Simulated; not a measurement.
# F on a Ta(110) slab cut from the Fm-3m phase: a line through a two-coordinate scan

How does the energy of F on a Ta(110) slab cut from the Fm-3m phase (4 atoms of substrate and one adsorbate in a 1 × 1 cell) vary with position of F5 along the second surface vector, from above Ta4, at position of F5 along the first surface vector, from above Ta4 = 0.333?

Computed with an electronic-structure code (DFT PBE, scalar-relativistic, plane waves, PAW, unless a step's input says otherwise).

### Step 1. The starting structure

The structure is monoclinic, space group Pm (No. 6). Conventional cell: a = 2.986 Å, b = 4.223 Å, c = 19.792 Å, α = 90.00°, β = 90.00°, γ = 90.00°. Ta (site symmetry m) is surrounded by 7 Ta at 2.99 to 3.06 Å. Ta (site symmetry m) has 11 Ta at 2.80 to 3.03 Å as nearest neighbours. Ta (site symmetry m) has 11 Ta at 2.86 to 3.06 Å as nearest neighbours. Ta (site symmetry m) has 1 F at 1.93 Å as nearest neighbours. F (site symmetry m) is surrounded by 1 Ta at 1.93 Å.

As a file:

```xyz
5
Lattice="2.9862 0.0000 0.0000 0.0000 4.2231 0.0000 0.0000 0.0000 19.7920" Properties=species:S:1:pos:R:3 pbc="T T T"
Ta    1.4931    2.1115    4.0000
Ta    0.0000    0.0000    5.4931
Ta    1.4931    2.1115    7.0628
Ta    0.0000    0.0000    8.2920
F     0.9954    0.0000    9.9483
```

This is the geometry of the first run shown, built on a cell relaxed beforehand with the same method.

### Step 2. Plan of the line

Atoms count from 1 in the order of the input.

F is moved over the surface cell; relaxed at each place: the height of the adsorbate's atoms; substrate rigid; the origin of the map has the adsorbate above Ta4.

The axes are (1) position of F5 along the first surface vector, from above Ta4: 6 values from 0.000 to 0.833, periodic; (2) position of F5 along the second surface vector, from above Ta4: 10 values from 0.0 to 0.9, periodic.

Relaxed at each point: the height of the adsorbate's atoms; substrate rigid. Points are written as (first, second).

The two vectors of the plane (Å): (2.986, 0.000, 0.000); (0.000, 4.223, 0.000).

### Step 3. Grid point (2/6, 0/10) of the map's two axes

Input file input.yaml:

```yaml
crystal:
  lattice:
    - [2.986180352, 0.0, 0.0]
    - [0.0, 4.2230967535, 0.0]
    - [0.0, 0.0, 19.7920392286]
  atoms:
    - { symbol: Ta, position: [0.5, 0.5, 0.2021014588] }
    - { symbol: Ta, position: [0.0, 0.0, 0.2775403844] }
    - { symbol: Ta, position: [0.5, 0.5, 0.3568510217] }
    - { symbol: Ta, position: [0.0, 0.0, 0.4189583061] }
    - { symbol: F, position: [0.3333333333, 0.0, 0.5026419357] }
basis:
  ecutwfc: 420
kpoints:
  mp_grid: { grid: [9, 6, 1] }
hamiltonian:
  xc: pbe
  pseudopotentials: { kind: paw, paw: { folder: soft_1 } }
scf:
  occupations: { method: gaussian, width: 0.1 }
output:
  forces: true
  eigenvalues: true
relax:
  adjacent_minimum: "off"
  f_tol: 0.025
  max_steps: 16
  constraints: [{ sites: [0, 1, 2, 3] }, { sites: [4], fix: xy }]
efield:
  axis: 3
  dipole_correction: true
  ramp_width: 0.04
```

The run is started by

```bash
$ dft run input.yaml --threads 2 --pin off --max-ram 6144MiB --backend cpu --events-out ev --progress --plain --runs-dir out
```

What it wrote, shortened:

```text
Warning: RAYON_NUM_THREADS=2 ignored (pool sized by the plan → 2); use --threads N
[...]
Pseudopotentials: kind: paw
Pseudopotential: Ta, paw, valence charge 13, recommended cutoff 420 eV (normal), <dir>
Pseudopotential: F, paw, valence charge 7, recommended cutoff 420 eV (normal), <dir>
Functional definition: PBE
[...]
Crystal: 5 atoms, lattice volume = 249.596 Å³
Basis set: ecut = 420 eV, 4845 PW (Γ), exchange–correlation on 40×60×270 points (8 copies of the dense FFT grid, shifted against one another)
Bands: 36, of which v1, the nominal top of the filled ones, is band 30 counted from 1 (29 counted from 0)
Symmetry: 2 space group operations
Space group: Pm (ITA 6), of the structure as read, at distance tolerance 6.3e-5 Å
k-points: 20 of 54 (time reversal used)
[...]
SCF iter   1: F=—  HF=-40541.445657 eV  |F-HF|=—  |Δ(HF+E_count)|=         —  Δρ=4.70e-2  dr2=2.78e1  ethr=3.10e-3  p=-0.000 e·Å  D=-1.24e-7 V/Å  ΔV_dip=0.00 eV  dr2_dipole=4.96e0  V_vac-E_F(+/−)=6.91/6.91 eV  ⟨swp⟩=8.7  Hψ=3611  notcnv=0
[...]
relax step   1: F+E_penalty+E_count = -40538.19423368 eV  Δ(F+E_penalty+E_count) = +0.000e0 eV  max|allowed force component| = 3.642e-1 eV/Å  Δτ_max = 0.0000 Å  (9 SCF iters, dr2 threshold 1.56e-5 eV, accepted)
[...]
relax step   2: F+E_penalty+E_count = -40538.19763398 eV  Δ(F+E_penalty+E_count) = -3.400e-3 eV  max|allowed force component| = 2.451e-2 eV/Å  Δτ_max = 0.0177 Å  (5 SCF iters, dr2 threshold 8.29e-6 eV, accepted)
[...]
relax step   3: F+E_penalty+E_count = -40538.19763412 eV  Δ(F+E_penalty+E_count) = -1.314e-7 eV  max|allowed force component| = 2.397e-2 eV/Å  Δτ_max = 0.0000 Å  (2 SCF iters, accepted)
SCF converged after 2 iterations
Free energy (F): -40538.197634 eV
[...]
E sigma→0 (E₀):  -40538.180686 eV
Entropy (-TS):   -0.033896 eV (-6.779 meV/atom)
Fermi energy:    2.467628 eV
Dipole field:    D = -0.117156 V/Å  (p = -0.161599 e·Å, saw-weighted, corrected)
Work function:   Φ+ = 6.0259 eV   Φ− = 3.7071 eV
Levels:          The Fermi level and band energies are counted from a zero that moves with the ramp; work functions are not
[...]
--- Forces (eV/Å), atoms counted from 1 ---
  atom   1  Ta    -0.03290220     0.00000000     1.70022058
  atom   2  Ta     0.28337624    -0.00000000    -2.28969360
  atom   3  Ta    -0.44626686     0.00000000    -0.87820913
  atom   4  Ta    -0.30382208    -0.00000000     1.44365720
  atom   5  F      0.49965661     0.00000000     0.02396604
[...]
--- Band table (eV; the first three rows and the last of 20) ---
[...]
--- Relaxed structure (3 steps of the walk, 3 accepted, 0 SCFs on fresh bases) ---
  F+E_penalty+E_count = -40538.19763412 eV   max|allowed force component| = 2.397e-2 eV/Å
  atoms:
    - { symbol: Ta, position: [0.49999999999999994, 0.5, 0.20210145880000002] }
    - { symbol: Ta, position: [0.0, 0.0, 0.2775403844] }
    - { symbol: Ta, position: [0.49999999999999994, 0.5, 0.3568510217] }
    - { symbol: Ta, position: [0.0, 0.0, 0.41895830610000007] }
    - { symbol: F, position: [0.3333333333, 0.0, 0.5035348941180352] }
```

It took 23 s on 2 threads of Intel Xeon Platinum 8488C (Sapphire Rapids), shared host; peak memory 0.57 GiB.

The steps of the relaxation:

```csv
step,energy from step 1 (eV/cell),largest force component (eV/Å)
1,0.0000,0.3642
2,-0.0034,0.0245
3,-0.0034,0.0240
```

Step 1 is the start.

The cell repeats along c, and a dipole correction in the vacuum removes the field between the copies.

Atoms 1, 2, 3, 4 (counted from 1; the input counts from 0) are held at their places.

This gives work function 6.03 eV (top face), 3.71 eV (bottom face); dipole along +c -0.162 e·Å per cell.

### Step 4. The run at (2/6, 1/10) of the map's two axes

Edit input.yaml of step 3 so:

```diff
@@ -10,3 +10,3 @@
     - { symbol: Ta, position: [0.0, 0.0, 0.4189583061] }
-    - { symbol: F, position: [0.3333333333, 0.0, 0.5026419357] }
+    - { symbol: F, position: [0.3333333333, 0.1, 0.5005033722] }
 basis:
```

The run is started by

```bash
$ dft run input.yaml --threads 2 --pin off --max-ram 6144MiB --backend cpu --events-out ev --progress --plain --runs-dir out
```

What it wrote, shortened:

```text
Warning: RAYON_NUM_THREADS=2 ignored (pool sized by the plan → 2); use --threads N
[...]
[... 4 set-up lines as earlier in the session ...]
[...]
Crystal: 5 atoms, lattice volume = 249.596 Å³
Basis set: ecut = 420 eV, 4845 PW (Γ), exchange–correlation on 40×60×270 points (8 copies of the dense FFT grid, shifted against one another)
Bands: 36, of which v1, the nominal top of the filled ones, is band 30 counted from 1 (29 counted from 0)
Symmetry: 1 space group operations
Space group: P1 (ITA 1), of the structure as read, at distance tolerance 6.3e-5 Å
k-points: 28 of 54 (time reversal used)
[...]
Work function:   Φ+ = 5.8781 eV   Φ− = 3.7043 eV
Levels:          The Fermi level and band energies are counted from a zero that moves with the ramp; work functions are not
[...]
--- Forces (eV/Å), atoms counted from 1 ---
  atom   1  Ta    -0.03378439    -0.01626411     1.71972483
  atom   2  Ta     0.28017440    -0.02612162    -2.26292764
  atom   3  Ta    -0.42770137     0.00909600    -0.89589115
  atom   4  Ta    -0.27202450     0.40787667     1.41672994
  atom   5  F      0.45338204    -0.37460216     0.02221591
[...]
--- Band table (eV; the first three rows and the last of 28) ---
[...]
--- Relaxed structure (3 steps of the walk, 3 accepted, 0 SCFs on fresh bases) ---
  F+E_penalty+E_count = -40538.11543794 eV   max|allowed force component| = 2.222e-2 eV/Å
  atoms:
    - { symbol: Ta, position: [0.49999999999999994, 0.5, 0.20210145880000002] }
    - { symbol: Ta, position: [0.0, 0.0, 0.2775403844] }
    - { symbol: Ta, position: [0.49999999999999994, 0.5, 0.3568510217] }
    - { symbol: Ta, position: [0.0, 0.0, 0.41895830610000007] }
    - { symbol: F, position: [0.3333333333, 0.1, 0.5014585527222738] }
```

Run time: 30 s. Hardware: 2 threads of Intel Xeon Platinum 8488C (Sapphire Rapids), shared host; peak memory 0.61 GiB.

Step by step:

```csv
step,energy from step 1 (eV/cell),largest force component (eV/Å)
1,0.0000,0.3538
2,-0.0035,0.0233
3,-0.0035,0.0222
```

Step 1 is the start.

This gives work function 5.88 eV (top face), 3.70 eV (bottom face); dipole along +c -0.151 e·Å per cell.

### Step 5. The run at (2/6, 2/10) of the map's two axes

Edit input.yaml of step 4 so:

```diff
@@ -10,3 +10,3 @@
     - { symbol: Ta, position: [0.0, 0.0, 0.4189583061] }
-    - { symbol: F, position: [0.3333333333, 0.1, 0.5005033722] }
+    - { symbol: F, position: [0.3333333333, 0.2, 0.4925368628] }
 basis:
```

The run is started by

```bash
$ dft run input.yaml --threads 2 --pin off --max-ram 6144MiB --backend cpu --events-out ev --progress --plain --runs-dir out
```

What it wrote, shortened:

```text
[...]
relax step   3: F+E_penalty+E_count = -40537.89392033 eV  Δ(F+E_penalty+E_count) = -1.269e-4 eV  max|allowed force component| = 1.324e-3 eV/Å  Δτ_max = 0.0046 Å  (5 SCF iters, accepted)
SCF converged after 5 iterations
Free energy (F): -40537.893920 eV
[...]
E sigma→0 (E₀):  -40537.879092 eV
Entropy (-TS):   -0.029657 eV (-5.931 meV/atom)
Fermi energy:    2.714692 eV
Dipole field:    D = -0.086036 V/Å  (p = -0.118674 e·Å, saw-weighted, corrected)
Work function:   Φ+ = 5.4029 eV   Φ− = 3.7000 eV
Levels:          The Fermi level and band energies are counted from a zero that moves with the ramp; work functions are not
[...]
--- Forces (eV/Å), atoms counted from 1 ---
  atom   1  Ta    -0.03270983    -0.01903816     1.76936816
  atom   2  Ta     0.26142309    -0.05647270    -2.16921046
  atom   3  Ta    -0.39495653     0.09963037    -0.87995626
  atom   4  Ta    -0.21525138     0.62239688     1.28118418
  atom   5  F      0.38149835    -0.64649903    -0.00132401
[...]
--- Band table (eV; the first three rows and the last of 28) ---
[...]
--- Relaxed structure (3 steps of the walk, 3 accepted, 0 SCFs on fresh bases) ---
  F+E_penalty+E_count = -40537.89392033 eV   max|allowed force component| = 1.324e-3 eV/Å
  atoms:
    - { symbol: Ta, position: [0.49999999999999994, 0.5, 0.20210145880000002] }
    - { symbol: Ta, position: [0.0, 0.0, 0.2775403844] }
    - { symbol: Ta, position: [0.49999999999999994, 0.5, 0.3568510217] }
    - { symbol: Ta, position: [0.0, 0.0, 0.41895830610000007] }
    - { symbol: F, position: [0.3333333333, 0.2, 0.49499478344130443] }
```

It took 28 s on 2 threads of Intel Xeon Platinum 8488C (Sapphire Rapids), shared host; peak memory 0.61 GiB.

Over 3 steps the energy fell by 0.015 eV, and no atom moved more than 0.05 Å.

This gives work function 5.40 eV (top face), 3.70 eV (bottom face); dipole along +c -0.119 e·Å per cell.

### Step 6. The run at (2/6, 3/10) of the map's two axes

Edit input.yaml of step 5 so:

```diff
@@ -10,3 +10,3 @@
     - { symbol: Ta, position: [0.0, 0.0, 0.4189583061] }
-    - { symbol: F, position: [0.3333333333, 0.2, 0.4925368628] }
+    - { symbol: F, position: [0.3333333333, 0.3, 0.4818581886] }
 basis:
```

The run is started by

```bash
$ dft run input.yaml --threads 2 --pin off --max-ram 6144MiB --backend cpu --events-out ev --progress --plain --runs-dir out
```

What it wrote, shortened:

```text
Warning: RAYON_NUM_THREADS=2 ignored (pool sized by the plan → 2); use --threads N
[...]
[... 4 set-up lines as earlier in the session ...]
[...]
Crystal: 5 atoms, lattice volume = 249.596 Å³
Basis set: ecut = 420 eV, 4845 PW (Γ), exchange–correlation on 40×60×270 points (8 copies of the dense FFT grid, shifted against one another)
Bands: 36, of which v1, the nominal top of the filled ones, is band 30 counted from 1 (29 counted from 0)
[... 2 set-up lines as earlier in the session ...]
k-points: 28 of 54 (time reversal used)
[...]
Work function:   Φ+ = 4.6232 eV   Φ− = 3.6991 eV
Levels:          The Fermi level and band energies are counted from a zero that moves with the ramp; work functions are not
[...]
--- Forces (eV/Å), atoms counted from 1 ---
  atom   1  Ta    -0.02436835     0.02852317     1.81109432
  atom   2  Ta     0.20141505    -0.07694138    -1.99574265
  atom   3  Ta    -0.46066869     0.25302544    -0.68413706
  atom   4  Ta    -0.09238239     0.63903829     0.86885395
  atom   5  F      0.37601881    -0.84362917    -0.00014426
[...]
--- Band table (eV; the first three rows and the last of 28) ---
[...]
--- Relaxed structure (3 steps of the walk, 3 accepted, 0 SCFs on fresh bases) ---
  F+E_penalty+E_count = -40537.58174275 eV   max|allowed force component| = 1.443e-4 eV/Å
  atoms:
    - { symbol: Ta, position: [0.49999999999999994, 0.5, 0.20210145880000002] }
    - { symbol: Ta, position: [0.0, 0.0, 0.2775403844] }
    - { symbol: Ta, position: [0.49999999999999994, 0.5, 0.3568510217] }
    - { symbol: Ta, position: [0.0, 0.0, 0.41895830610000007] }
    - { symbol: F, position: [0.3333333333, 0.3, 0.48374554160720157] }
```

It took 31 s on 2 threads of Intel Xeon Platinum 8488C (Sapphire Rapids), shared host; peak memory 0.6 GiB.

The steps of the relaxation:

```csv
step,energy from step 1 (eV/cell),largest force component (eV/Å)
1,0.0000,0.2827
2,-0.0052,0.0286
3,-0.0052,0.0001
```

Step 1 is the start.

Read from this run: work function 4.62 eV (top face), 3.70 eV (bottom face); dipole along +c -0.064 e·Å per cell.

### Step 7. Grid point (2/6, 4/10) of the map's two axes

Edit input.yaml of step 6 so:

```diff
@@ -10,3 +10,3 @@
     - { symbol: Ta, position: [0.0, 0.0, 0.4189583061] }
-    - { symbol: F, position: [0.3333333333, 0.3, 0.4818581886] }
+    - { symbol: F, position: [0.3333333333, 0.4, 0.4656225372] }
 basis:
```

The run is started by

```bash
$ dft run input.yaml --threads 2 --pin off --max-ram 6144MiB --backend cpu --events-out ev --progress --plain --runs-dir out
```

What it wrote, shortened:

```text
[...]
relax step   4: F+E_penalty+E_count = -40537.15408155 eV  Δ(F+E_penalty+E_count) = -3.573e-6 eV  max|allowed force component| = 1.083e-2 eV/Å  Δτ_max = 0.0000 Å  (4 SCF iters, accepted)
SCF converged after 4 iterations
Free energy (F): -40537.154082 eV
[...]
E sigma→0 (E₀):  -40537.139524 eV
Entropy (-TS):   -0.029116 eV (-5.823 meV/atom)
Fermi energy:    3.101450 eV
Dipole field:    D = -0.029974 V/Å  (p = -0.041345 e·Å, saw-weighted, corrected)
Work function:   Φ+ = 4.3002 eV   Φ− = 3.7069 eV
Levels:          The Fermi level and band energies are counted from a zero that moves with the ramp; work functions are not
[...]
--- Forces (eV/Å), atoms counted from 1 ---
  atom   1  Ta    -0.01651925     0.06084602     1.76158432
  atom   2  Ta     0.12204344    -0.04706992    -1.75743250
  atom   3  Ta    -0.65038776     0.30335631    -0.46626141
  atom   4  Ta     0.37976804     0.79786007     0.47284970
  atom   5  F      0.16512449    -1.11500034    -0.01083314
[...]
--- Band table (eV; the first three rows and the last of 28) ---
[...]
--- Relaxed structure (4 steps of the walk, 4 accepted, 0 SCFs on fresh bases) ---
  F+E_penalty+E_count = -40537.15408155 eV   max|allowed force component| = 1.083e-2 eV/Å
  atoms:
    - { symbol: Ta, position: [0.49999999999999994, 0.5, 0.20210145880000002] }
    - { symbol: Ta, position: [0.0, 0.0, 0.2775403844] }
    - { symbol: Ta, position: [0.49999999999999994, 0.5, 0.3568510217] }
    - { symbol: Ta, position: [0.0, 0.0, 0.41895830610000007] }
    - { symbol: F, position: [0.3333333333, 0.4, 0.4746632838892889] }
```

Run time: 38 s. Hardware: 2 threads of Intel Xeon Platinum 8488C (Sapphire Rapids), shared host; peak memory 0.61 GiB.

The relaxation lowered the energy by 0.088 eV over 4 steps; the largest move was 0.18 Å.

Read from this run: work function 4.30 eV (top face), 3.71 eV (bottom face); dipole along +c -0.041 e·Å per cell.

### Step 8. The run at (2/6, 5/10) of the map's two axes

Edit input.yaml of step 7 so:

```diff
@@ -10,3 +10,3 @@
     - { symbol: Ta, position: [0.0, 0.0, 0.4189583061] }
-    - { symbol: F, position: [0.3333333333, 0.4, 0.4656225372] }
+    - { symbol: F, position: [0.3333333333, 0.5, 0.4665792255] }
 basis:
```

The run is started by

```bash
$ dft run input.yaml --threads 2 --pin off --max-ram 6144MiB --backend cpu --events-out ev --progress --plain --runs-dir out
```

What it wrote, shortened:

```text
[...]
relax step   4: F+E_penalty+E_count = -40536.87060001 eV  Δ(F+E_penalty+E_count) = -1.873e-7 eV  max|allowed force component| = 1.435e-2 eV/Å  Δτ_max = 0.0000 Å  (2 SCF iters, accepted)
SCF converged after 2 iterations
Free energy (F): -40536.870600 eV
[...]
E sigma→0 (E₀):  -40536.853500 eV
Entropy (-TS):   -0.034200 eV (-6.840 meV/atom)
Fermi energy:    2.983586 eV
Dipole field:    D = -0.044532 V/Å  (p = -0.061425 e·Å, saw-weighted, corrected)
Work function:   Φ+ = 4.5873 eV   Φ− = 3.7060 eV
Levels:          The Fermi level and band energies are counted from a zero that moves with the ramp; work functions are not
[...]
--- Forces (eV/Å), atoms counted from 1 ---
  atom   1  Ta    -0.00989087    -0.00000000     1.70857976
  atom   2  Ta     0.10830337     0.00000000    -1.62620682
  atom   3  Ta    -0.71972089     0.00000000    -0.36639610
  atom   4  Ta     0.64332991    -0.00000000     0.29819588
  atom   5  F     -0.02201319    -0.00000000    -0.01434756
[...]
--- Band table (eV; the first three rows and the last of 20) ---
[...]
--- Relaxed structure (4 steps of the walk, 4 accepted, 0 SCFs on fresh bases) ---
  F+E_penalty+E_count = -40536.87060001 eV   max|allowed force component| = 1.435e-2 eV/Å
  atoms:
    - { symbol: Ta, position: [0.49999999999999994, 0.5, 0.20210145880000002] }
    - { symbol: Ta, position: [0.0, 0.0, 0.2775403844] }
    - { symbol: Ta, position: [0.49999999999999994, 0.5, 0.3568510217] }
    - { symbol: Ta, position: [0.0, 0.0, 0.41895830610000007] }
    - { symbol: F, position: [0.3333333333, 0.5, 0.47436278801635584] }
```

Wall time 27 s (2 threads of Intel Xeon Platinum 8488C (Sapphire Rapids), shared host); peak memory 0.57 GiB.

Over 4 steps the energy fell by 0.067 eV, and no atom moved more than 0.15 Å.

This gives work function 4.59 eV (top face), 3.71 eV (bottom face); dipole along +c -0.061 e·Å per cell.

### Step 9. What came out

```
position of F5 along the second surface vector, from above Ta4  step  energy (eV)  slope (eV per unit fraction)  height above the surface (Å)  work function of the top face (eV)  dipole moment (e·Å)
                                                           0.0     3         0.00                           0.0                          1.67                                6.03               −0.162
                                                           0.1     4         0.08                           1.6                          1.63                                5.88               −0.151
                                                           0.2     5         0.30                           2.7                          1.50                                5.40               −0.119
                                                           0.3     6         0.62                           3.6                          1.28                                4.62               −0.064
                                                           0.4     7         1.04                           4.7                          1.10                                4.30               −0.041
                                                           0.5     8         1.33                           0.0                          1.10                                4.59               −0.061
                                                           0.6     –         1.04                          −4.7                          1.10                                4.30               −0.041
                                                           0.7     –         0.62                          −3.6                          1.28                                4.62               −0.064
                                                           0.8     –         0.30                          −2.7                          1.50                                5.40               −0.119
                                                           0.9     –         0.08                          −1.6                          1.63                                5.88               −0.151
```

Energies count from the lowest point of the line. Rows without a step come from runs not printed here or follow by symmetry. Slopes come from the forces (and the stress, where the cell changes), not from differences of energies.

Along the line the energy is lowest at 0.0. The highest point computed, at 0.5, lies 1.33 eV above the lowest. This is one cut through a surface in two coordinates; the map's lowest point lies off it. Spin-orbit coupling is left out for Ta. Spin polarisation is off in the runs that give these values; a magnetic solution could lie lower.
